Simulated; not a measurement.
# Al2Te3: one candidate structure

Aim: relax Al2Te3 from this start, structure listed in a database for this formula (P2_1/c, No. 14), and see where it ends.

Method: DFT PBE, scalar-relativistic, plane waves, PAW.

## (1) The starting structure

Symmetry: P2_1/c, No. 14, monoclinic system. Conventional cell: a = 7.248 Å, b = 13.038 Å, c = 14.774 Å, α = 90.00°, β = 90.23°, γ = 90.00°. Al (site symmetry 1) has 4 Te at 2.55 to 2.69 Å as nearest neighbours. Around Al (site symmetry 1) lie 4 Te at 2.57 to 2.68 Å. Around Al (site symmetry 1) lie 4 Te at 2.56 to 2.69 Å. Te (site symmetry 1) is surrounded by 3 Al at 2.65 to 2.69 Å. Around Te (site symmetry 1) lie 2 Al at 2.55 to 2.57 Å. Around Te (site symmetry 1) lie 3 Al at 2.67 to 2.68 Å. Around Te (site symmetry 1) lie 2 Al at 2.56 to 2.57 Å. Only part of the 10 independent sites is listed.

Coordinates:

```
Al Te
1.0
     7.24797    0.00000    0.00000
     0.00000   13.03847    0.00000
    -0.05936    0.00000   14.77414
Al Te
16 24
Direct
  0.58056 0.74920 0.30815
  0.41944 0.24920 0.19185
  0.41944 0.25080 0.69185
  0.58056 0.75080 0.80815
  0.07030 0.90703 0.31994
  0.92970 0.40703 0.18006
  0.92970 0.09297 0.68006
  0.07030 0.59297 0.81994
  0.07864 0.59094 0.30310
  0.92136 0.09094 0.19690
  0.92136 0.40906 0.69690
  0.07864 0.90906 0.80310
  0.43050 0.93163 0.18591
  0.56950 0.43163 0.31409
  0.56950 0.06837 0.81409
  0.43050 0.56837 0.68591
  0.91112 0.74297 0.39131
  0.08888 0.24297 0.10869
  0.08888 0.25703 0.60869
  0.91112 0.75703 0.89131
  0.57903 0.76208 0.13567
  0.42097 0.26208 0.36433
  0.42097 0.23792 0.86433
  0.57903 0.73792 0.63567
  0.07549 0.91714 0.13896
  0.92451 0.41714 0.36104
  0.92451 0.08286 0.86104
  0.07549 0.58286 0.63896
  0.08130 0.57624 0.13052
  0.91870 0.07624 0.36948
  0.91870 0.42376 0.86948
  0.08130 0.92376 0.63052
  0.40742 0.59356 0.38853
  0.59258 0.09356 0.11147
  0.59258 0.40644 0.61147
  0.40742 0.90644 0.88853
  0.42512 0.92221 0.36702
  0.57488 0.42221 0.13298
  0.57488 0.07779 0.63298
  0.42512 0.57779 0.86702
```

## (2) A first look at the start

input.yaml reads:

```yaml
crystal:
  lattice:
    - [7.2479731224, 0.0, 0.0]
    - [0.0, 13.03847237, 0.0]
    - [-0.0593573719, 0.0, 14.7741447494]
  atoms:
    - { symbol: Al, position: [0.58056369, 0.74919516, 0.30814837] }
    - { symbol: Al, position: [0.41943631, 0.24919516, 0.19185163] }
    - { symbol: Al, position: [0.41943631, 0.25080484, 0.69185163] }
    - { symbol: Al, position: [0.58056369, 0.75080484, 0.80814837] }
    - { symbol: Al, position: [0.07030404, 0.90703012, 0.31994333] }
    - { symbol: Al, position: [0.92969596, 0.40703012, 0.18005667] }
    - { symbol: Al, position: [0.92969596, 0.09296988, 0.68005667] }
    - { symbol: Al, position: [0.07030404, 0.59296988, 0.81994333] }
    - { symbol: Al, position: [0.07864452, 0.59093692, 0.30309933] }
    - { symbol: Al, position: [0.92135548, 0.09093692, 0.19690067] }
    - { symbol: Al, position: [0.92135548, 0.40906308, 0.69690067] }
    - { symbol: Al, position: [0.07864452, 0.90906308, 0.80309933] }
    - { symbol: Al, position: [0.430499, 0.93163258, 0.18591204] }
    - { symbol: Al, position: [0.569501, 0.43163258, 0.31408796] }
    - { symbol: Al, position: [0.569501, 0.06836742, 0.81408796] }
    - { symbol: Al, position: [0.430499, 0.56836742, 0.68591204] }
    - { symbol: Te, position: [0.9111195, 0.74297006, 0.39131445] }
    - { symbol: Te, position: [0.0888805, 0.24297006, 0.10868555] }
    - { symbol: Te, position: [0.0888805, 0.25702994, 0.60868555] }
    - { symbol: Te, position: [0.9111195, 0.75702994, 0.89131445] }
    - { symbol: Te, position: [0.57903236, 0.76208192, 0.1356743] }
    - { symbol: Te, position: [0.42096764, 0.26208192, 0.3643257] }
    - { symbol: Te, position: [0.42096764, 0.23791808, 0.8643257] }
    - { symbol: Te, position: [0.57903236, 0.73791808, 0.6356743] }
    - { symbol: Te, position: [0.07548748, 0.9171398, 0.13896372] }
    - { symbol: Te, position: [0.92451252, 0.4171398, 0.36103628] }
    - { symbol: Te, position: [0.92451252, 0.0828602, 0.86103628] }
    - { symbol: Te, position: [0.07548748, 0.5828602, 0.63896372] }
    - { symbol: Te, position: [0.08130317, 0.57623875, 0.13052438] }
    - { symbol: Te, position: [0.91869683, 0.07623875, 0.36947562] }
    - { symbol: Te, position: [0.91869683, 0.42376125, 0.86947562] }
    - { symbol: Te, position: [0.08130317, 0.92376125, 0.63052438] }
    - { symbol: Te, position: [0.40742389, 0.59356082, 0.38853407] }
    - { symbol: Te, position: [0.59257611, 0.09356082, 0.11146593] }
    - { symbol: Te, position: [0.59257611, 0.40643918, 0.61146593] }
    - { symbol: Te, position: [0.40742389, 0.90643918, 0.88853407] }
    - { symbol: Te, position: [0.4251249, 0.92220868, 0.36702457] }
    - { symbol: Te, position: [0.5748751, 0.42220868, 0.13297543] }
    - { symbol: Te, position: [0.5748751, 0.07779132, 0.63297543] }
    - { symbol: Te, position: [0.4251249, 0.57779132, 0.86702457] }
basis:
  ecutwfc: 420
kpoints:
  mp_grid: { grid: [4, 2, 2] }
hamiltonian:
  xc: pbe
scf:
  occupations: { method: gaussian, width: 0.1 }
  lower_state_search: "off"
output:
  forces: true
  stress: true
  eigenvalues: true
```

Command:

```bash
dft run input.yaml --threads 8 --pin off --max-ram 20480MiB --backend cpu --events-out ev --progress --plain --runs-dir out
```

Output:

```text
Warning: RAYON_NUM_THREADS=8 ignored (pool sized by the plan → 8); use --threads N
Engine: dft, x86_64-unknown-linux-gnu
Pseudopotentials: kind: paw
Pseudopotential: Al, paw, valence charge 3, recommended cutoff 420 eV (normal), Al.paw
Pseudopotential: Te, paw, valence charge 16, recommended cutoff 420 eV (normal), Te.paw
Functional definition: PBE
  parameter kappa = 0.804
  parameter beta = 0.06672455060314922
  exchange = pbe_x(kappa = kappa, mu = beta*pi^2/3)
  correlation = pbe_c(beta = beta)
Crystal: 40 atoms, lattice volume = 1396.194 Å³
Basis set: ecut = 420 eV, 27225 PW (Γ), exchange–correlation on 100×180×200 points (8 copies of the dense FFT grid, shifted against one another)
Bands: 260, of which v1, the nominal top of the filled ones, is band 216 counted from 1 (215 counted from 0)
Symmetry: 4 space group operations
Space group: P21/c (ITA 14), of the structure as read, at distance tolerance 1.1e-4 Å
k-points: 12 of 16
Non-local potential: Al, projectors of the file, l = 0: 2, l = 1: 2, l = 2: 1
Non-local potential: Te, projectors of the file, l = 0: 2, l = 1: 2, l = 2: 2, l = 3: 2
PAW form: soft (Blöchl's): semilocal exchange-correlation on the pseudo side does not see the compensation charge
PAW one-centre angular grid: Al, 110 points (default); XC on 64 Gauss nodes
PAW one-centre angular grid: Te, 590 points (default); XC on 64 Gauss nodes
Initial density: superposition of atomic densities (neutral atoms: chi_scale 0, normalization atom), corrected by the library's trained network
Initial wavefunctions: pseudopotential atomic-orbital guess
Functional: x = pbe(κ = 0.804, μ = 0.2195149727645171), c = pbe(β = 0.06672455060314922)
SCF iter   1: F=—  HF=-176137.158270 eV  |F-HF|=—  |Δ(HF+E_count)|=         —  Δρ=1.23e-3  dr2=4.61e-2  ethr=1.77e-3  ⟨swp⟩=7.8  Hψ=13132  notcnv=0
preconditioner: auto → Resta (q_TF=auto, 2.244 Å⁻¹)  ε∞=4.0  [insulator: Δε(μ)=1.853 eV  Ē_g=8.001 eV  σ=0.100 eV  W_gap=1.00  n_scr=270 (ndim 8)  ℏωp=13.8 eV  f_vac=0.070  D(μ)=0.00/eV (n_scr^D=0)  ε∞_Penn≈4.0]
SCF iter   2: F=—  HF=-176137.156133 eV  |F-HF|=—  |Δ(HF+E_count)|=   2.14e-3  Δρ=7.04e-4  dr2=1.24e-2  ethr=1.07e-5  ⟨swp⟩=3.0  Hψ=6277  notcnv=0
SCF iter   3: F=—  HF=-176137.157181 eV  |F-HF|=—  |Δ(HF+E_count)|=   1.05e-3  Δρ=3.54e-4  dr2=2.48e-3  ethr=2.88e-6  ⟨swp⟩=2.0  Hψ=3471  notcnv=0
automatic band count: iteration 3 solves 250 bands in place of 260: the levels show a gap, and the empty bands left out lie too high to hold charge; the band table lists the bands solved (type scf.n_extra_bands for more)
SCF iter   4: F=—  HF=-176137.158398 eV  |F-HF|=—  |Δ(HF+E_count)|=   1.22e-3  Δρ=8.58e-5  dr2=1.94e-4  ethr=5.73e-7  ⟨swp⟩=2.0  Hψ=3813  notcnv=0
SCF iter   5: F=—  HF=-176137.158514 eV  |F-HF|=—  |Δ(HF+E_count)|=   1.16e-4  Δρ=2.91e-5  dr2=3.04e-5  ethr=4.50e-8  ⟨swp⟩=3.0  Hψ=5134  notcnv=0
SCF iter   6: F=—  HF=-176137.157927 eV  |F-HF|=—  |Δ(HF+E_count)|=   5.87e-4  Δρ=9.17e-6  dr2=2.65e-6  ethr=7.05e-9  ⟨swp⟩=2.0  Hψ=4318  notcnv=0
SCF iter   7: F=—  HF=-176137.157929 eV  |F-HF|=—  |Δ(HF+E_count)|=   1.84e-6  Δρ=3.17e-6  dr2=3.61e-7  ethr=6.12e-10  ⟨swp⟩=2.0  Hψ=4798  notcnv=0
SCF iter   8: F=-176137.157929 eV  HF=-176137.157929 eV  |F-HF|=3.11e-8  |Δ(HF+E_count)|=   1.64e-7  Δρ=1.18e-6  dr2=3.72e-8  ethr=2.31e-11  ⟨swp⟩=12.2  Hψ=13476  notcnv=0
SCF 1 converged in 8 iterations: F = -176137.157929 eV  dr2 = 3.72e-8
SCF converged after 8 iterations
Free energy (F): -176137.157929 eV
Harris-Foulkes:  -176137.157929 eV  (|F-HF|=3.11e-8)
Internal energy: -176137.157929 eV  (E = F + TS)
E sigma→0 (E₀):  -176137.157929 eV
Fermi energy:    5.891940 eV
--- Per-component energies (eV) ---
  E_band       = -7380.951287
  E_kinetic    = 4684.314459
  E_local      = -38948.100907  (includes V_loc(G=0)·N_el)
  E_nonlocal   = -7274.119819
  E_hartree    = 23147.066669
  E_xc         = -3606.610952
  E_vxc        = -2945.735685  (∫ρ·V_xc dr)
  E_paw        = -119381.237883  (= ΣΔE_a)
  E_vpaw       = -9191.441865  (= ΣTr[D̂ρ^β])
  E_aug_tail   = -0.004534  (compensation charges beyond the density's cutoff)
  E_ewald      = -34758.464961
  E_smearing   = -0.000000  (= −TS)
  E_closure    = -0.000000  (closes the sum)
  Σ components = -176137.157929   (vs F -176137.157929, Δ=0.00e0)
--- Forces (eV/Å), atoms counted from 1 ---
  atom   1  Al    -0.00226225    -0.01045191     0.00915372
  atom   2  Al     0.00226225    -0.01045191    -0.00915372
  atom   3  Al     0.00226225     0.01045191    -0.00915372
  atom   4  Al    -0.00226225     0.01045191     0.00915372
  atom   5  Al     0.00531625    -0.03693286    -0.04425020
  atom   6  Al    -0.00531625    -0.03693286     0.04425020
  atom   7  Al    -0.00531625     0.03693286     0.04425020
  atom   8  Al     0.00531625     0.03693286    -0.04425020
  atom   9  Al     0.00259321     0.00350476     0.00803396
  atom  10  Al    -0.00259321     0.00350476    -0.00803396
  atom  11  Al    -0.00259321    -0.00350476    -0.00803396
  atom  12  Al     0.00259321    -0.00350476     0.00803396
  atom  13  Al    -0.01185473     0.05365127     0.03004863
  atom  14  Al     0.01185473     0.05365127    -0.03004863
  atom  15  Al     0.01185473    -0.05365127    -0.03004863
  atom  16  Al    -0.01185473    -0.05365127     0.03004863
  atom  17  Te    -0.01892930    -0.02949253     0.13884522
  atom  18  Te     0.01892930    -0.02949253    -0.13884522
  atom  19  Te     0.01892930     0.02949253    -0.13884522
  atom  20  Te    -0.01892930     0.02949253     0.13884522
  atom  21  Te     0.06158294    -0.08820580    -0.17290976
  atom  22  Te    -0.06158294    -0.08820580     0.17290976
  atom  23  Te    -0.06158294     0.08820580     0.17290976
  atom  24  Te     0.06158294     0.08820580    -0.17290976
  atom  25  Te    -0.05581873    -0.07639854    -0.13713326
  atom  26  Te     0.05581873    -0.07639854     0.13713326
  atom  27  Te     0.05581873     0.07639854     0.13713326
  atom  28  Te    -0.05581873     0.07639854    -0.13713326
  atom  29  Te     0.05173476     0.08909538    -0.15982525
  atom  30  Te    -0.05173476     0.08909538     0.15982525
  atom  31  Te    -0.05173476    -0.08909538     0.15982525
  atom  32  Te     0.05173476    -0.08909538    -0.15982525
  atom  33  Te     0.00575906     0.01493899     0.13881274
  atom  34  Te    -0.00575906     0.01493899    -0.13881274
  atom  35  Te    -0.00575906    -0.01493899    -0.13881274
  atom  36  Te     0.00575906    -0.01493899     0.13881274
  atom  37  Te     0.06720570     0.08145944     0.13236833
  atom  38  Te    -0.06720570     0.08145944    -0.13236833
  atom  39  Te    -0.06720570    -0.08145944    -0.13236833
  atom  40  Te     0.06720570    -0.08145944     0.13236833
  max |Σ_I F_I| component: 5.55e-17 eV/Å
--- Stress (GPa, compression-positive) ---
        0.727216      -0.000000       0.008306
       -0.000000       0.931160      -0.000000
        0.008310      -0.000000       1.057824
  P = ⅓ Tr σ = 0.9054 GPa (9.054 kbar)
--- Band table (eV; the first three rows and the last of 12) ---
  k-point 0: bands = ["-31.3936", "-31.3936", "-31.3936", "-31.3936", "-31.3917", "-31.3917", "-31.3916", "-31.3916", "-31.3816", "-31.3816", "-31.3816", "-31.3816", "-31.3797", "-31.3797", "-31.3797", "-31.3797", "-31.3367", "-31.3367", "-31.3362", "-31.3362", "-31.3355", "-31.3355", "-31.3355", "-31.3355", "-31.3235", "-31.3235", "-31.3235", "-31.3235", "-31.3224", "-31.3224", "-31.3224", "-31.3224", "-31.3152", "-31.3152", "-31.3152", "-31.3152", "-31.3015", "-31.3015", "-31.3015", "-31.3015", "-31.2529", "-31.2529", "-31.2529", "-31.2529", "-31.2506", "-31.2506", "-31.2505", "-31.2505", "-31.2441", "-31.2441", "-31.2441", "-31.2441", "-31.2417", "-31.2417", "-31.2416", "-31.2416", "-31.2295", "-31.2295", "-31.2295", "-31.2295", "-31.2265", "-31.2265", "-31.2265", "-31.2265", "-31.2041", "-31.2041", "-31.2041", "-31.2041", "-31.2011", "-31.2011", "-31.2010", "-31.2010", "-31.2010", "-31.2010", "-31.2009", "-31.2009", "-31.1975", "-31.1975", "-31.1975", "-31.1975", "-30.6874", "-30.6874", "-30.6873", "-30.6873", "-30.6732", "-30.6732", "-30.6731", "-30.6731", "-30.6659", "-30.6659", "-30.6659", "-30.6659", "-30.6515", "-30.6515", "-30.6515", "-30.6515", "-30.5732", "-30.5732", "-30.5731", "-30.5731", "-30.5552", "-30.5552", "-30.5552", "-30.5552", "-30.5519", "-30.5519", "-30.5519", "-30.5519", "-30.5373", "-30.5373", "-30.5373", "-30.5373", "-30.5369", "-30.5369", "-30.5369", "-30.5369", "-30.5182", "-30.5182", "-30.5182", "-30.5182", "-6.8350", "-6.7259", "-6.4745", "-6.4260", "-6.3848", "-6.3321", "-5.8628", "-5.8365", "-5.7778", "-5.7469", "-5.7267", "-5.7136", "-5.6699", "-5.6316", "-5.6138", "-5.6100", "-5.4184", "-5.3454", "-5.1904", "-5.1662", "-5.0857", "-5.0676", "-5.0168", "-4.9959", "-0.6680", "-0.6143", "-0.4523", "-0.3468", "-0.2396", "-0.2179", "-0.1696", "-0.1039", "0.1455", "0.2159", "0.2636", "0.3072", "0.3652", "0.7185", "0.8324", "0.9355", "1.1423", "1.1450", "1.2488", "1.3161", "1.5674", "1.7568", "1.7717", "1.8269", "1.8926", "1.9648", "2.1565", "2.1911", "2.2566", "2.2798", "2.2903", "2.4201", "2.5045", "2.5736", "2.6856", "2.7116", "2.7188", "2.7527", "2.8315", "2.8586", "2.9202", "3.0091", "3.0212", "3.2091", "3.2819", "3.2853", "3.3399", "3.3454", "3.4224", "3.4346", "3.4423", "3.4622", "3.5001", "3.5461", "3.5582", "3.5654", "3.7143", "3.7393", "3.8191", "3.8461", "3.8474", "4.0346", "4.1800", "4.2849", "4.3811", "4.4895", "4.5035", "4.5314", "4.8915", "4.9064", "4.9227", "4.9586", "6.8990", "7.0186", "7.0346", "7.0558", "7.1239", "7.2909", "7.2985", "7.3278", "7.4402", "7.4766", "7.6736", "7.7670", "7.7759", "7.9688", "8.0198", "8.2271", "8.2775", "8.3076", "8.4862", "8.5477", "8.6009", "8.6053", "8.6417", "8.6880", "8.6931", "8.7180", "8.7523", "8.8717", "8.8855", "8.9509", "8.9974", "9.0085", "9.0085", "9.0361"]
[... 3 lines left out ...]
```

Run time: 15 s. Hardware: 8 threads of AMD EPYC 9R45 (Zen 5), shared host; peak memory 13 GiB.

From the probe: pressure 0.9 GPa, largest force 0.20 eV/Å, gap on this mesh 1.87 eV.

(Continued in part 2 of 3.)
